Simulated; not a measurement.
# CH₃Cl₂GaO: a spread of methods and bases

Aim: run CH₃Cl₂GaO under a spread of inputs, and see what each costs and gives.

Computed with an electronic-structure code, Gaussian basis. Level: the settings change from run to run.

## (1) The molecule

The structure was relaxed beforehand with PBE0-D4 in a triple-zeta def2 set.

8 atoms, charge 0, spin multiplicity 1.

Atoms are counted from 1 here; the program's logs count them from 0.

Bond lengths: C1–O2 1.412 Å, C1–H6 1.094 Å, C1–H7 1.094 Å, C1–H8 1.095 Å, O2–Ga3 1.758 Å, Ga3–Cl4 2.124 Å, Ga3–Cl5 2.110 Å. Angles: O2–C1–H6 109.2°, O2–C1–H7 109.3°, O2–C1–H8 113.2°, H6–C1–H7 108.5°, H6–C1–H8 108.3°, H7–C1–H8 108.3°, C1–O2–Ga3 123.5°, O2–Ga3–Cl4 120.4°, O2–Ga3–Cl5 118.8°, Cl4–Ga3–Cl5 120.9°.

Coordinates:

```
C    -0.4011   -0.5672    1.1158
O     0.2611    0.5523    0.5653
Ga    0.5198    0.7765   -1.1587
Cl   -0.1694   -0.6761   -2.5467
Cl    1.5259    2.5103   -1.8170
H     0.2701   -1.0731    1.8157
H    -1.2847   -0.2297    1.6651
H    -0.7216   -1.2929    0.3604
```

## (2) rPW86-PBE/def2-SVPD

Options: a grid of angular degree 23.

The input, in.yaml:

```yaml
crystal:
  periodic: [false, false, false]
  atoms:
    - {symbol: C, position_ang: [-0.401092, -0.567243, 1.115795]}
    - {symbol: O, position_ang: [0.261091, 0.552271, 0.565265]}
    - {symbol: Ga, position_ang: [0.519808, 0.776460, -1.158703]}
    - {symbol: Cl, position_ang: [-0.169449, -0.676076, -2.546650]}
    - {symbol: Cl, position_ang: [1.525889, 2.510304, -1.817027]}
    - {symbol: H, position_ang: [0.270089, -1.073129, 1.815742]}
    - {symbol: H, position_ang: [-1.284715, -0.229713, 1.665144]}
    - {symbol: H, position_ang: [-0.721631, -1.292864, 0.360435]}
basis:
  gaussian: {orbitals: def2-SVPD, final_grid: {core_spheres: 8, valence_spheres: 7, degree: 23}}
hamiltonian: {xc: {name: rPW86-PBE}}
output: {forces: true}
```

Launch:

```sh
> dft run in.yaml --threads 4 --pin off --events-out ev --progress --plain --max-ram 10444MiB
```

The program printed:

```text
Functional definition: rPW86-PBE
  name "rPW86-PBE"
  cite "Murray, Lee & Langreth, J. Chem. Theory Comput. 5, 2754 (2009) doi:10.1021/ct900365q"
  cite "Perdew, Burke & Ernzerhof, Phys. Rev. Lett. 77, 3865 (1996) doi:10.1103/PhysRevLett.77.3865"
  parent pbe
  exchange = rpw86_x
  correlation = pbe_c
1513 factors; their error is unknown
mean field evaluation 1: about -80581.1774 eV, gradient 7.5e1 eV
mean field evaluation 2: about -80463.9685 eV, gradient 2.1e2 eV
mean field evaluation 4: about -80591.0040 eV, gradient 2.0e1 eV
mean field evaluation 8: about -80591.7364 eV, gradient 2.0e-1 eV
mean field evaluation 16: about -80591.6737 eV, gradient 1.7e-3 eV
mean field -80591.67374744 eV, -2961.6893832201 hartree, gradient 4.9e-5 eV, S^2 0.000000; 0 other end points of the search recorded, 0 dependent functions left out
the calculation of the forces begins
reference -80591.67386755 eV, -2961.6893876340 hartree; 41, 41 occupied and 118, 118 virtual orbitals, 1513 factors
Total energy: -80591.67386755 eV, -2961.6893876340 hartree
Atom 0 at    -0.401092    -0.567243     1.115795 Å, force    -0.148955    -0.247079     0.162785 eV/Å
Atom 1 at     0.261091     0.552271     0.565265 Å, force     0.196101     0.442199     0.622473 eV/Å
Atom 2 at     0.519808     0.776460    -1.158703 Å, force     0.051749     0.063351    -0.219846 eV/Å
Atom 3 at    -0.169449    -0.676076    -2.546650 Å, force    -0.275061    -0.579959    -0.547535 eV/Å
Atom 4 at     1.525889     2.510304    -1.817027 Å, force     0.395149     0.683832    -0.241262 eV/Å
Atom 5 at     0.270089    -1.073129     1.815742 Å, force     0.264604    -0.214319     0.283177 eV/Å
Atom 6 at    -1.284715    -0.229713     1.665144 Å, force    -0.361665     0.125220     0.223358 eV/Å
Atom 7 at    -0.721631    -1.292864     0.360435 Å, force    -0.121923    -0.273246    -0.283151 eV/Å
Dipole moment:    -0.142435    -0.226737     0.214409 e Å
```

Wall time 2.4 s (4 threads of Arm Neoverse N1, shared host).

Largest force 0.844 eV/Å, dipole 1.65 D.

## (3) revPBE0/ANO-RCC-VTZP

Set apart from the defaults: unrestricted orbitals, atoms shaken by 0.03 Å.

The input, in.yaml:

```yaml
crystal:
  periodic: [false, false, false]
  atoms:
    - {symbol: C, position_ang: [-0.412368, -0.595421, 1.051088]}
    - {symbol: O, position_ang: [0.279806, 0.540841, 0.521477]}
    - {symbol: Ga, position_ang: [0.502101, 0.790129, -1.176977]}
    - {symbol: Cl, position_ang: [-0.178203, -0.717301, -2.553744]}
    - {symbol: Cl, position_ang: [1.554907, 2.470005, -1.869890]}
    - {symbol: H, position_ang: [0.275757, -1.106666, 1.837742]}
    - {symbol: H, position_ang: [-1.286680, -0.249309, 1.669214]}
    - {symbol: H, position_ang: [-0.694779, -1.284178, 0.365937]}
basis:
  gaussian: {orbitals: ANO-RCC-VTZP}
magnetization: {spin_polarized: true, initial_magnetization: 0}
hamiltonian: {xc: {name: revPBE0}}
output: {forces: true}
```

Same command.

The program printed (excerpt; [...] marks lines left out):

```text
Functional definition: revPBE0
  name "revPBE0"
  cite "Zhang & Yang, Phys. Rev. Lett. 80, 890 (1998) doi:10.1103/PhysRevLett.80.890"
  cite "Adamo & Barone, J. Chem. Phys. 110, 6158 (1999) doi:10.1063/1.478522"
  cite "Perdew, Burke & Ernzerhof, Phys. Rev. Lett. 77, 3865 (1996) doi:10.1103/PhysRevLett.77.3865"
[...]
1870 factors; their error is unknown
[...]
mean field -81149.88662346 eV, -2982.2033280434 hartree, gradient 2.3e-5 eV, S^2 0.000000; 0 other end points of the search recorded, 0 dependent functions left out
[...]
reference -81149.88669390 eV, -2982.2033306319 hartree; 41, 41 occupied and 172, 172 virtual orbitals, 1870 factors
Total energy: -81149.88669390 eV, -2982.2033306319 hartree
Relativity: scalar
Atom 0 at    -0.412368    -0.595421     1.051088 Å, force     1.601371     2.058642     4.500508 eV/Å
Atom 1 at     0.279806     0.540841     0.521477 Å, force    -0.466358    -0.536763     0.819189 eV/Å
Atom 2 at     0.502101     0.790129    -1.176977 Å, force     0.014345    -0.365536    -0.857307 eV/Å
Atom 3 at    -0.178203    -0.717301    -2.553744 Å, force     0.065614     0.247481     0.143742 eV/Å
Atom 4 at     1.554907     2.470005    -1.869890 Å, force     0.057279     0.179380    -0.061455 eV/Å
Atom 5 at     0.275757    -1.106666     1.837742 Å, force    -0.908448     0.725109    -1.400122 eV/Å
Atom 6 at    -1.286680    -0.249309     1.669214 Å, force     0.578535    -0.194936    -0.809945 eV/Å
Atom 7 at    -0.694779    -1.284178     0.365937 Å, force    -0.942337    -2.113377    -2.334610 eV/Å
Dipole moment:    -0.164438    -0.174826     0.228226 e Å
```

Run time: 27 s. Hardware: 4 threads of Arm Neoverse N1, shared host; peak memory 1.2 GiB.

Largest force 5.202 eV/Å, dipole 1.59 D, ⟨S²⟩ 0.000.

## (4) SPW92/pcseg-2

The input, in.yaml:

```yaml
crystal:
  periodic: [false, false, false]
  atoms:
    - {symbol: C, position_ang: [-0.401092, -0.567243, 1.115795]}
    - {symbol: O, position_ang: [0.261091, 0.552271, 0.565265]}
    - {symbol: Ga, position_ang: [0.519808, 0.776460, -1.158703]}
    - {symbol: Cl, position_ang: [-0.169449, -0.676076, -2.546650]}
    - {symbol: Cl, position_ang: [1.525889, 2.510304, -1.817027]}
    - {symbol: H, position_ang: [0.270089, -1.073129, 1.815742]}
    - {symbol: H, position_ang: [-1.284715, -0.229713, 1.665144]}
    - {symbol: H, position_ang: [-0.721631, -1.292864, 0.360435]}
basis:
  gaussian: {orbitals: pcseg-2}
hamiltonian: {xc: {name: SPW92}}
```

Same command.

The program printed:

```text
Functional definition: SPW92
  name "SPW92"
  cite "Dirac, Proc. Camb. Phil. Soc. 26, 376 (1930) doi:10.1017/S0305004100016108"
  cite "Slater, Phys. Rev. 81, 385 (1951) doi:10.1103/PhysRev.81.385"
  cite "Perdew & Wang, Phys. Rev. B 45, 13244 (1992) doi:10.1103/PhysRevB.45.13244"
  exchange = slater_x
  correlation = pw_c
1388 factors; their error is unknown
mean field evaluation 1: about -80364.7321 eV, gradient 7.7e1 eV
mean field evaluation 2: about -80246.9407 eV, gradient 2.1e2 eV
mean field evaluation 4: about -80375.4300 eV, gradient 1.9e1 eV
mean field evaluation 8: about -80376.0614 eV, gradient 2.7e-1 eV
mean field evaluation 16: about -80376.0156 eV, gradient 4.0e-4 eV
mean field -80376.01560682 eV, -2953.7640927303 hartree, gradient 5.5e-5 eV, S^2 0.000000; 0 other end points of the search recorded, 0 dependent functions left out
reference -80376.01565376 eV, -2953.7640944554 hartree; 41, 41 occupied and 172, 172 virtual orbitals, 1388 factors
Total energy: -80376.01565376 eV, -2953.7640944554 hartree
```

Run time: 1.9 s. Hardware: 4 threads of Arm Neoverse N1, shared host.

## (5) PBE/x2c-TZVPPall

Options: unrestricted orbitals, the search for lower states set to light.

Edit in.yaml of step 4 so:

```diff
@@ -12,3 +12,5 @@
 basis:
-  gaussian: {orbitals: pcseg-2}
-hamiltonian: {xc: {name: SPW92}}
+  gaussian: {orbitals: x2c-TZVPPall}
+magnetization: {spin_polarized: true, initial_magnetization: 0}
+hamiltonian: {xc: {name: PBE}}
+scf: {lower_state_search: light}
```

The command is unchanged.

The program printed:

```text
Functional definition: PBE
  name "PBE"
  cite "Perdew, Burke & Ernzerhof, Phys. Rev. Lett. 77, 3865 (1996) doi:10.1103/PhysRevLett.77.3865"
  parent pbe
  parameter kappa = 0.804
  parameter beta = 0.06672455060314922
  exchange = pbe_x(kappa = kappa, mu = beta*pi^2/3)
  correlation = pbe_c(beta = beta)
1464 factors; their error is unknown
mean field evaluation 1: about -81126.9576 eV, gradient 5.4e1 eV
mean field evaluation 2: about -81017.0933 eV, gradient 1.5e2 eV
mean field evaluation 4: about -81136.8220 eV, gradient 1.3e1 eV
mean field evaluation 8: about -81137.3718 eV, gradient 1.9e-1 eV
mean field evaluation 16: about -81137.3417 eV, gradient 4.6e-3 eV
mean field -81137.34165615 eV, -2981.7423089982 hartree, gradient 2.1e-5 eV, S^2 0.000000; 0 other end points of the search recorded, 0 dependent functions left out
reference -81137.34169734 eV, -2981.7423105116 hartree; 41, 41 occupied and 195, 195 virtual orbitals, 1464 factors
Total energy: -81137.34169734 eV, -2981.7423105116 hartree
Relativity: scalar
```

Wall time 6.5 s (4 threads of Arm Neoverse N1, shared host).

⟨S²⟩ 0.000.

## (6) wPBEh/pcseg-2

Set apart from the defaults: a point charge of 2.00 e beside it, high accuracy.

Edit in.yaml of step 5 so:

```diff
@@ -12,5 +12,5 @@
 basis:
-  gaussian: {orbitals: x2c-TZVPPall}
-magnetization: {spin_polarized: true, initial_magnetization: 0}
-hamiltonian: {xc: {name: PBE}}
-scf: {lower_state_search: light}
+  gaussian: {orbitals: pcseg-2, point_charges: [{charge: 2.00, position_ang: [5.730, -0.508, -0.929]}]}
+hamiltonian: {xc: {name: wPBEh}}
+accuracy: high
+output: {forces: true}
```

The command is unchanged.

The program printed (excerpt; [...] marks lines left out):

```text
Functional definition: wPBEh
  name "wPBEh"
  cite "Heyd, Scuseria & Ernzerhof, J. Chem. Phys. 118, 8207 (2003) doi:10.1063/1.1564060"
  cite "Krukau, Vydrov, Izmaylov & Scuseria, J. Chem. Phys. 125, 224106 (2006) doi:10.1063/1.2404663"
  cite "Heyd & Scuseria, J. Chem. Phys. 120, 7274 (2004) doi:10.1063/1.1668634"
  cite "Ernzerhof & Perdew, J. Chem. Phys. 109, 3313 (1998) doi:10.1063/1.476928"
  cite "Perdew, Burke & Ernzerhof, Phys. Rev. Lett. 77, 3865 (1996) doi:10.1103/PhysRevLett.77.3865"
  parent pbe
[...]
3656 factors; integrals over basis functions are off by at most 1.9e-8 eV
118 factors; integrals over basis functions are off by at most 1.3e-9 eV
[...]
mean field -80545.94749518 eV, -2960.0089744438 hartree, gradient 1.5e-8 eV, S^2 0.000000; 0 other end points of the search recorded, 0 dependent functions left out
[...]
reference -80545.94749993 eV, -2960.0089746185 hartree; 41, 41 occupied and 172, 172 virtual orbitals, 3656 factors
Total energy: -80545.94749993 eV, -2960.0089746185 hartree
Atom 0 at    -0.401092    -0.567243     1.115795 Å, force    -0.249741    -0.322528     0.162601 eV/Å
Atom 1 at     0.261091     0.552271     0.565265 Å, force     0.510890     0.197805    -0.221076 eV/Å
Atom 2 at     0.519808     0.776460    -1.158703 Å, force    -0.906611    -0.083291     0.004598 eV/Å
Atom 3 at    -0.169449    -0.676076    -2.546650 Å, force     0.269359     0.066545     0.076388 eV/Å
Atom 4 at     1.525889     2.510304    -1.817027 Å, force     0.391593    -0.037845     0.008140 eV/Å
Atom 5 at     0.270089    -1.073129     1.815742 Å, force    -0.064506     0.033385     0.011042 eV/Å
Atom 6 at    -1.284715    -0.229713     1.665144 Å, force     0.109408    -0.014428    -0.057729 eV/Å
Atom 7 at    -0.721631    -1.292864     0.360435 Å, force    -0.007151     0.064157     0.042300 eV/Å
Dipole moment:    -0.564408    -0.198983     0.209890 e Å
```

Run time: 32 s. Hardware: 4 threads of Arm Neoverse N1, shared host; peak memory 1.3 GiB.

Largest force 0.910 eV/Å, dipole 3.05 D.

[end of part 1 of 2]
